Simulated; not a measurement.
**ZrSiH3+ (singlet): wave-function methods side by side, def2-SVP**

Aim: climb from Hartree-Fock through coupled cluster and multireference methods for ZrSiH3+ (singlet) at one geometry and basis, and see what each rung misses.

Program: an electronic-structure code, Gaussian basis. Level of theory: def2-SVP, core rule «outside noble gas», up to 9 orbitals frozen. These are calculated values, not measurements.

Plan: UHF; CCSD(T) on RHF; CCSD(T) on UHF; CISD; CCSDT(Q) on RHF; CCSDT(Q) on UHF; CASSCF and MRCISD+Q, 8 electrons in 8 orbitals; CASSCF and NEVPT2, 8 electrons in 8 orbitals.

17 further runs of the same task are left out: 7 that didn't finish, 10 set aside as unsound or not needed. Runs told in other sessions of the task aren't counted.

## 1. The geometry

The geometry is a PBE0/def2-TZVP stationary point (not a proven minimum). No spin-orbit coupling is included. Elements past krypton take def2 core potentials.

5 atoms, charge 1, spin multiplicity 1.

Atoms are counted from 1 here; the program's logs count them from 0.

Bond lengths: Zr1–Si2 2.309 Å, Zr1–H3 1.966 Å, Zr1–H4 1.966 Å, Si2–H3 1.650 Å, Si2–H4 1.650 Å, Si2–H5 1.480 Å. Angles: Si2–Zr1–H3 44.5°, Si2–Zr1–H4 44.5°, H3–Zr1–H4 71.8°, Zr1–Si2–H3 56.7°, Zr1–Si2–H4 56.7°, Zr1–Si2–H5 155.8°, H3–Si2–H4 88.7°, H3–Si2–H5 108.3°, H4–Si2–H5 108.3°, Zr1–H3–Si2 78.8°, Zr1–H4–Si2 78.8°.

Coordinates:

```xyz
5
H3SiZr
Zr   -0.0089    0.0000    0.5836
Si    0.0951    0.0000   -1.7232
H    -0.6993   -1.1536   -0.8515
H    -0.6993    1.1536   -0.8515
H    -0.4505    0.0000   -3.0994
```

In the tables R marks a restricted determinant and U an unrestricted one; 'frontier' is the active space of 8 electrons in 8 orbitals; energies count from the table's Hartree-Fock row.

## 2. UHF

File in.yaml:

```yaml
crystal:
  periodic: [false, false, false]
  atoms:
    - {symbol: Zr, position_ang: [-0.008859, 0.000000, 0.583581]}
    - {symbol: Si, position_ang: [0.095132, 0.000000, -1.723166]}
    - {symbol: H, position_ang: [-0.699272, -1.153566, -0.851546]}
    - {symbol: H, position_ang: [-0.699271, 1.153566, -0.851546]}
    - {symbol: H, position_ang: [-0.450481, 0.000000, -3.099406]}
basis:
  gaussian: {orbitals: def2-SVP}
total_charge: 1
magnetization: {spin_polarized: true, initial_magnetization: 0}
hamiltonian: {xc: hf}
output: {orbitals: {seedname: orbitals}}
```

On the command line:

```
$ dft run in.yaml --threads 1 --pin off --events-out ev --progress --plain --max-ram 2393MiB
```

Log:

```text
Functional definition: HF
  name "HF"
  cite "Fock, Z. Phys. 61, 126 (1930) doi:10.1007/BF01340294"
  parent pbe
  exchange = exact_x
  correlation = 0
653 factors; integrals over basis functions are off by at most 1.1e-3 eV
mean field evaluation 1: about -9160.0425 eV, gradient 2.0e1 eV
mean field evaluation 2: about -9160.0472 eV, gradient 2.0e1 eV
mean field evaluation 4: about -9163.2002 eV, gradient 2.3e0 eV
mean field evaluation 8: about -9163.5163 eV, gradient 1.6e-1 eV
mean field evaluation 16: about -9163.5175 eV, gradient 1.7e-2 eV
mean field evaluation 32: about -9163.5129 eV, gradient 3.9e-1 eV
mean field evaluation 64: about -9164.1258 eV, gradient 6.9e-1 eV
mean field evaluation 96: about -9162.9458 eV, gradient 1.2e0 eV
mean field evaluation 128: about -9162.7936 eV, gradient 3.5e-1 eV
mean field evaluation 160: about -9161.3830 eV, gradient 4.9e0 eV
mean field evaluation 192: about -9164.1090 eV, gradient 2.6e-1 eV
mean field evaluation 224: about -9163.5362 eV, gradient 3.6e0 eV
mean field evaluation 256: about -9163.8992 eV, gradient 8.7e-1 eV
mean field evaluation 288: about -9162.9309 eV, gradient 1.0e0 eV
mean field evaluation 320: about -9162.5716 eV, gradient 3.1e-1 eV
mean field evaluation 352: about -9163.8600 eV, gradient 5.6e-1 eV
mean field evaluation 384: about -9160.0546 eV, gradient 7.2e0 eV
mean field -9164.18738257 eV, -336.7776746001 hartree, gradient 5.6e-6 eV, S^2 0.963627; 9 other end points of the search recorded, 0 dependent functions left out
reference -9164.18738257 eV, -336.7776746001 hartree; 14, 14 occupied and 50, 50 virtual orbitals, 653 factors
Total energy: -9164.18738257 eV, -336.7776746001 hartree
```

Wall time 6 s (1 thread of AMD EPYC 7B13, shared host).

From the report: ⟨S²⟩ of the determinant 0.964 (pure singlet: 0.00). The determinant of HF (⟨S²⟩ 0.96) is far from a pure spin state, so its energy mixes those of several spin states; that is harmless only where they are near-degenerate.

The unrestricted solution breaks the spin symmetry, so the restricted determinant is unstable here.

## 3. CCSD(T) on RHF

in.yaml, as its differences from that of step 2:

```diff
@@ -11,4 +11,3 @@
 total_charge: 1
-magnetization: {spin_polarized: true, initial_magnetization: 0}
-hamiltonian: {xc: hf}
-output: {orbitals: {seedname: orbitals}}
+magnetization: {spin_polarized: false}
+correlation: {method: ccsd_t, electrons: outside_noble_gas}
```

The command is unchanged.

Log:

```text
Functional definition: HF
  name "HF"
  cite "Fock, Z. Phys. 61, 126 (1930) doi:10.1007/BF01340294"
  parent pbe
  exchange = exact_x
  correlation = 0
653 factors; integrals over basis functions are off by at most 1.1e-3 eV
mean field evaluation 1: about -9160.0425 eV, gradient 2.8e1 eV
mean field evaluation 2: about -9160.0472 eV, gradient 2.8e1 eV
mean field evaluation 4: about -9163.2002 eV, gradient 3.2e0 eV
mean field evaluation 8: about -9163.5163 eV, gradient 2.3e-1 eV
mean field evaluation 16: about -9160.0411 eV, gradient 2.8e1 eV
mean field evaluation 32: about -9163.5175 eV, gradient 2.0e-6 eV
mean field evaluation 64: about -9162.5852 eV, gradient 3.1e-6 eV
mean field evaluation 96: about -9149.6825 eV, gradient 2.6e1 eV
mean field evaluation 128: about -9148.7488 eV, gradient 2.5e1 eV
mean field evaluation 160: about -9162.9694 eV, gradient 3.0e0 eV
mean field evaluation 192: about -9162.9358 eV, gradient 3.1e0 eV
mean field evaluation 224: about -9162.9359 eV, gradient 3.1e0 eV
mean field evaluation 256: about -9162.1898 eV, gradient 4.6e0 eV
mean field evaluation 288: about -9150.6004 eV, gradient 2.4e1 eV
mean field evaluation 320: about -9162.3776 eV, gradient 3.0e0 eV
mean field evaluation 352: about -9162.8601 eV, gradient 3.6e0 eV
mean field -9163.51754512 eV, -336.7530585279 hartree, gradient 2.7e-6 eV, S^2 0.000000; 5 other end points of the search recorded, 0 dependent functions left out; unrestricted orbitals would lower it
determinant -9163.51754512 eV, -336.7530585279 hartree, with singles and doubles -9169.19756437 eV, -336.9617953852 hartree
determinant -9162.58515895 eV, -336.7187939680 hartree, with singles and doubles -9168.19806129 eV, -336.9250643244 hartree
determinant -9160.36209503 eV, -336.6370978760 hartree, with singles and doubles -9165.67100281 eV, -336.8321966385 hartree
9 core orbitals not correlated: weight in the atoms' cores, before any rotation towards them, 0.996 or more for the frozen orbitals, at most 0.003 for the correlated occupied ones
reference -9163.51754512 eV, -336.7530585279 hartree; 5, 5 occupied and 50, 50 virtual orbitals, 653 factors
second order -4.66481901 eV of doubles, -0.00000000 eV of singles
cycle   1  -5.64403172 eV  change   -1.1e-1 eV  update   3.0e-2
cycle   2  -5.65812955 eV  change   -1.4e-2 eV  update   1.2e-2
cycle   3  -5.66473752 eV  change   -6.6e-3 eV  update   8.1e-3
cycle   4  -5.67484751 eV  change   -1.0e-2 eV  update   5.4e-3
cycle   5  -5.67860327 eV  change   -3.8e-3 eV  update   3.1e-3
cycle   6  -5.68091182 eV  change   -2.3e-3 eV  update   1.7e-3
cycle   7  -5.68208555 eV  change   -1.2e-3 eV  update   1.2e-3
cycle   8  -5.68259966 eV  change   -5.1e-4 eV  update   8.7e-4
cycle   9  -5.68296454 eV  change   -3.6e-4 eV  update   5.9e-4
cycle  10  -5.68310482 eV  change   -1.4e-4 eV  update   3.4e-4
cycle  11  -5.68310897 eV  change   -4.1e-6 eV  update   2.1e-4
cycle  12  -5.68304241 eV  change    6.7e-5 eV  update   1.4e-4
cycle  13  -5.68294958 eV  change    9.3e-5 eV  update   9.2e-5
cycle  14  -5.68290372 eV  change    4.6e-5 eV  update   5.0e-5
cycle  15  -5.68289310 eV  change    1.1e-5 eV  update   2.6e-5
cycle  16  -5.68288770 eV  change    5.4e-6 eV  update   1.6e-5
cycle  17  -5.68288743 eV  change    2.7e-7 eV  update   1.1e-5
cycle  18  -5.68288305 eV  change    4.4e-6 eV  update   7.4e-6
cycle  19  -5.68288117 eV  change    1.9e-6 eV  update   4.5e-6
perturbative correction -0.29302817 eV, -0.0107685866 hartree
Total energy: -9169.49345446 eV, -336.9726691455 hartree
```

It took 6.5 s on 1 thread of AMD EPYC 7B13, shared host.

From the report: correlation -5.9759 eV; T1 0.038; largest double amplitude 0.18.

## 4. CCSD(T) on UHF

in.yaml, as its differences from that of step 3:

```diff
@@ -11,3 +11,3 @@
 total_charge: 1
-magnetization: {spin_polarized: false}
+magnetization: {spin_polarized: true, initial_magnetization: 0}
 correlation: {method: ccsd_t, electrons: outside_noble_gas}
```

The command is unchanged.

Log:

```text
Functional definition: HF
  name "HF"
  cite "Fock, Z. Phys. 61, 126 (1930) doi:10.1007/BF01340294"
  parent pbe
  exchange = exact_x
  correlation = 0
653 factors; integrals over basis functions are off by at most 1.1e-3 eV
mean field evaluation 1: about -9160.0425 eV, gradient 2.0e1 eV
mean field evaluation 2: about -9160.0472 eV, gradient 2.0e1 eV
mean field evaluation 4: about -9163.2002 eV, gradient 2.3e0 eV
mean field evaluation 8: about -9163.5163 eV, gradient 1.6e-1 eV
mean field evaluation 16: about -9163.5175 eV, gradient 1.7e-2 eV
mean field evaluation 32: about -9163.6569 eV, gradient 9.2e-1 eV
mean field evaluation 64: about -9164.1851 eV, gradient 1.2e-1 eV
mean field evaluation 96: about -9161.7266 eV, gradient 1.9e0 eV
mean field evaluation 128: about -9163.5175 eV, gradient 8.1e-3 eV
mean field evaluation 160: about -9164.1033 eV, gradient 6.2e-6 eV
mean field evaluation 192: about -9164.1033 eV, gradient 2.3e-5 eV
mean field evaluation 224: about -9164.1033 eV, gradient 2.7e-6 eV
mean field evaluation 256: about -9164.1870 eV, gradient 1.4e-1 eV
mean field evaluation 288: about -9164.1028 eV, gradient 7.1e-2 eV
mean field evaluation 320: about -9164.1874 eV, gradient 9.3e-4 eV
mean field evaluation 352: about -9163.7739 eV, gradient 1.6e0 eV
mean field evaluation 384: about -9163.7869 eV, gradient 5.9e-1 eV
mean field evaluation 416: about -9164.1868 eV, gradient 7.2e-2 eV
mean field evaluation 448: about -9162.6468 eV, gradient 1.0e0 eV
mean field evaluation 480: about -9163.2553 eV, gradient 1.9e0 eV
mean field evaluation 512: about -9163.7681 eV, gradient 1.7e0 eV
mean field evaluation 544: about -9163.8394 eV, gradient 1.3e0 eV
mean field evaluation 576: about -9163.7905 eV, gradient 1.5e-1 eV
mean field evaluation 608: about -9162.8219 eV, gradient 1.4e0 eV
mean field evaluation 640: about -9162.7127 eV, gradient 5.2e-1 eV
mean field evaluation 672: about -9164.1006 eV, gradient 4.1e-2 eV
mean field -9164.18738257 eV, -336.7776746001 hartree, gradient 5.8e-6 eV, S^2 0.963627; 18 other end points of the search recorded, 0 dependent functions left out
determinant -9164.18738257 eV, -336.7776746001 hartree, with singles and doubles -9169.42797439 eV, -336.9702627973 hartree
determinant -9164.10331360 eV, -336.7745851226 hartree, with singles and doubles -9169.32500275 eV, -336.9664786593 hartree
determinant -9163.79732940 eV, -336.7633404104 hartree, with singles and doubles -9169.13880536 eV, -336.9596360314 hartree
determinant -9164.18738257 eV, -336.7776746001 hartree, with singles and doubles -9169.44195043 eV, -336.9707764072 hartree
determinant -9164.10331360 eV, -336.7745851226 hartree, with singles and doubles -9169.34453639 eV, -336.9671965074 hartree
determinant -9163.79732940 eV, -336.7633404104 hartree, with singles and doubles -9169.21022987 eV, -336.9622608336 hartree
determinant -9163.51754512 eV, -336.7530585279 hartree, with singles and doubles -9169.19826136 eV, -336.9618209991 hartree
9 core orbitals not correlated: weight in the atoms' cores, before any rotation towards them, 0.996 or more for the frozen orbitals, at most 0.003 for the correlated occupied ones
reference -9164.18738257 eV, -336.7776746001 hartree; 5, 5 occupied and 50, 50 virtual orbitals, 653 factors
second order -4.30051680 eV of doubles, -0.00000000 eV of singles
cycle   1  -5.25456768 eV  change    1.8e-7 eV  update   5.8e-6
perturbative correction -0.22920227 eV, -0.0084230279 hartree
WARN: the results are in doubt because among natural orbitals the method converges to other amplitudes
Total energy: -9169.67115251 eV, -336.9791994285 hartree
In doubt: among natural orbitals the method converges to other amplitudes
```

Run time: 37 s. Hardware: 1 thread of AMD EPYC 7B13, shared host.

From the report: ⟨S²⟩ of the determinant 0.964 (pure singlet: 0.00); correlation -5.4838 eV; T1 0.036; largest double amplitude 0.07. The determinant of CCSD(T) (⟨S²⟩ 0.96) is far from a pure spin state, so its energy mixes those of several spin states; high orders of coupled cluster remove much of that, low ones don't. The program marks this result as in doubt; its last lines say why.

## 5. CISD

in.yaml, as its differences from that of step 4:

```diff
@@ -11,3 +11,2 @@
 total_charge: 1
-magnetization: {spin_polarized: true, initial_magnetization: 0}
-correlation: {method: ccsd_t, electrons: outside_noble_gas}
+correlation: {active_space: {ras: {orbitals: [5, 0, 50], electrons: 10, max_holes: 2, max_particles: 2}, fixed_orbitals: true}}
```

Launched as before.

Log:

```text
Functional definition: HF
  name "HF"
  cite "Fock, Z. Phys. 61, 126 (1930) doi:10.1007/BF01340294"
  parent pbe
  exchange = exact_x
  correlation = 0
653 factors; integrals over basis functions are off by at most 1.1e-3 eV
mean field evaluation 1: about -9160.0425 eV, gradient 2.8e1 eV
mean field evaluation 2: about -9160.0472 eV, gradient 2.8e1 eV
mean field evaluation 4: about -9163.2002 eV, gradient 3.2e0 eV
mean field evaluation 8: about -9163.5163 eV, gradient 2.3e-1 eV
mean field evaluation 16: about -9136.4851 eV, gradient 4.4e1 eV
mean field evaluation 32: about -9163.4914 eV, gradient 2.0e0 eV
mean field evaluation 64: about -9163.5252 eV, gradient 1.1e-1 eV
mean field -9163.51754512 eV, -336.7530585279 hartree, gradient 2.7e-6 eV, S^2 0.000000; 4 other end points of the search recorded, 0 dependent functions left out
reference -9163.51754512 eV, -336.7530585279 hartree; 14, 14 occupied and 50, 50 virtual orbitals, 653 factors
state -9168.62651008 eV, -336.9408095270 hartree
Total energy: -9168.62651008 eV, -336.9408095270 hartree
```

Wall time 3 s (1 thread of AMD EPYC 7B13, shared host).

From the report: 44,821 determinants.

## 6. CCSDT(Q) on RHF

in.yaml, as its differences from that of step 5:

```diff
@@ -11,2 +11,3 @@
 total_charge: 1
-correlation: {active_space: {ras: {orbitals: [5, 0, 50], electrons: 10, max_holes: 2, max_particles: 2}, fixed_orbitals: true}}
+magnetization: {spin_polarized: false}
+correlation: {method: ccsdt_q, electrons: outside_noble_gas}
```

The command is unchanged.

Log:

```text
Functional definition: HF
  name "HF"
  cite "Fock, Z. Phys. 61, 126 (1930) doi:10.1007/BF01340294"
  parent pbe
  exchange = exact_x
  correlation = 0
1147 factors; integrals over basis functions are off by at most 2.2e-7 eV
mean field evaluation 1: about -9160.0433 eV, gradient 2.8e1 eV
mean field evaluation 2: about -9160.0477 eV, gradient 2.8e1 eV
mean field evaluation 4: about -9163.2003 eV, gradient 3.2e0 eV
mean field evaluation 8: about -9163.5157 eV, gradient 2.3e-1 eV
mean field evaluation 16: about -9160.0419 eV, gradient 2.8e1 eV
mean field evaluation 32: about -9163.5176 eV, gradient 1.9e-6 eV
mean field evaluation 64: about -9162.5852 eV, gradient 2.2e-6 eV
mean field evaluation 96: about -9149.4790 eV, gradient 2.0e1 eV
mean field evaluation 128: about -9147.6901 eV, gradient 2.1e1 eV
mean field evaluation 160: about -9162.5531 eV, gradient 8.5e-1 eV
mean field evaluation 192: about -9162.5236 eV, gradient 4.7e0 eV
mean field evaluation 224: about -9163.2756 eV, gradient 6.9e0 eV
mean field evaluation 256: about -9160.1714 eV, gradient 1.7e1 eV
mean field evaluation 288: about -9160.7194 eV, gradient 2.2e1 eV
mean field evaluation 320: about -9162.6817 eV, gradient 5.1e0 eV
mean field evaluation 352: about -9162.4345 eV, gradient 5.3e0 eV
mean field -9163.51756895 eV, -336.7530594035 hartree, gradient 2.6e-6 eV, S^2 0.000000; 5 other end points of the search recorded, 0 dependent functions left out; unrestricted orbitals would lower it
determinant -9163.51756895 eV, -336.7530594035 hartree, with singles and doubles -9169.19758182 eV, -336.9617960267 hartree
determinant -9162.58518507 eV, -336.7187949280 hartree, with singles and doubles -9168.19807749 eV, -336.9250649200 hartree
determinant -9160.36212081 eV, -336.6370988235 hartree, with singles and doubles -9165.67102759 eV, -336.8321975488 hartree
9 core orbitals not correlated: weight in the atoms' cores, before any rotation towards them, 0.996 or more for the frozen orbitals, at most 0.003 for the correlated occupied ones
reference -9163.51756895 eV, -336.7530594035 hartree; 5, 5 occupied and 50, 50 virtual orbitals, 1147 factors
second order -4.66483647 eV of doubles, -0.00000000 eV of singles
cycle   1  -5.23783230 eV  change   -5.7e-1 eV  update   1.1e-1
cycle   2  -5.65662812 eV  change   -4.2e-1 eV  update   6.0e-2
cycle   3  -5.93246677 eV  change   -2.8e-1 eV  update   4.4e-2
cycle   4  -5.94187315 eV  change   -9.4e-3 eV  update   2.6e-2
cycle   5  -5.96248426 eV  change   -2.1e-2 eV  update   2.0e-2
cycle   6  -5.99753552 eV  change   -3.5e-2 eV  update   1.4e-2
cycle   7  -6.01974232 eV  change   -2.2e-2 eV  update   1.1e-2
cycle   8  -6.02799996 eV  change   -8.3e-3 eV  update   7.0e-3
cycle   9  -6.03972248 eV  change   -1.2e-2 eV  update   4.8e-3
cycle  10  -6.04143965 eV  change   -1.7e-3 eV  update   3.2e-3
cycle  11  -6.04183161 eV  change   -3.9e-4 eV  update   2.3e-3
cycle  12  -6.04325296 eV  change   -1.4e-3 eV  update   1.5e-3
cycle  13  -6.04361794 eV  change   -3.6e-4 eV  update   1.0e-3
cycle  14  -6.04435117 eV  change   -7.3e-4 eV  update   7.2e-4
cycle  15  -6.04468988 eV  change   -3.4e-4 eV  update   4.3e-4
cycle  16  -6.04460289 eV  change    8.7e-5 eV  update   2.8e-4
cycle  17  -6.04452075 eV  change    8.2e-5 eV  update   1.8e-4
cycle  18  -6.04444467 eV  change    7.6e-5 eV  update   1.2e-4
cycle  19  -6.04447492 eV  change   -3.0e-5 eV  update   9.0e-5
cycle  20  -6.04456637 eV  change   -9.1e-5 eV  update   7.2e-5
cycle  21  -6.04469703 eV  change   -1.3e-4 eV  update   5.7e-5
cycle  22  -6.04475879 eV  change   -6.2e-5 eV  update   3.8e-5
cycle  23  -6.04479528 eV  change   -3.6e-5 eV  update   2.8e-5
cycle  24  -6.04481062 eV  change   -1.5e-5 eV  update   2.1e-5
cycle  25  -6.04482673 eV  change   -1.6e-5 eV  update   1.6e-5
cycle  26  -6.04484171 eV  change   -1.5e-5 eV  update   1.2e-5
cycle  27  -6.04484736 eV  change   -5.6e-6 eV  update   8.7e-6
cycle  28  -6.04485108 eV  change   -3.7e-6 eV  update   6.4e-6
cycle  29  -6.04484745 eV  change    3.6e-6 eV  update   4.5e-6
cycle  30  -6.04484305 eV  change    4.4e-6 eV  update   2.9e-6
cycle  31  -6.04484285 eV  change    2.0e-7 eV  update   1.8e-6
cycle  32  -6.04484343 eV  change   -5.8e-7 eV  update   1.2e-6
cycle  33  -6.04484486 eV  change   -1.4e-6 eV  update   9.2e-7
cycle  34  -6.04484578 eV  change   -9.2e-7 eV  update   6.2e-7
cycle  35  -6.04484613 eV  change   -3.5e-7 eV  update   4.5e-7
cycle  36  -6.04484643 eV  change   -3.0e-7 eV  update   3.4e-7
cycle  37  -6.04484653 eV  change   -1.0e-7 eV  update   2.2e-7
perturbative correction -0.02524155 eV, -0.0009276099 hartree
Total energy: -9169.58765703 eV, -336.9761310260 hartree
```

It took 35 s on 1 thread of AMD EPYC 7B13, shared host; peak memory 0.4 GiB.

From the report: correlation -6.0701 eV; T1 0.042; largest double amplitude 0.28.

[end of part 1 of 2]
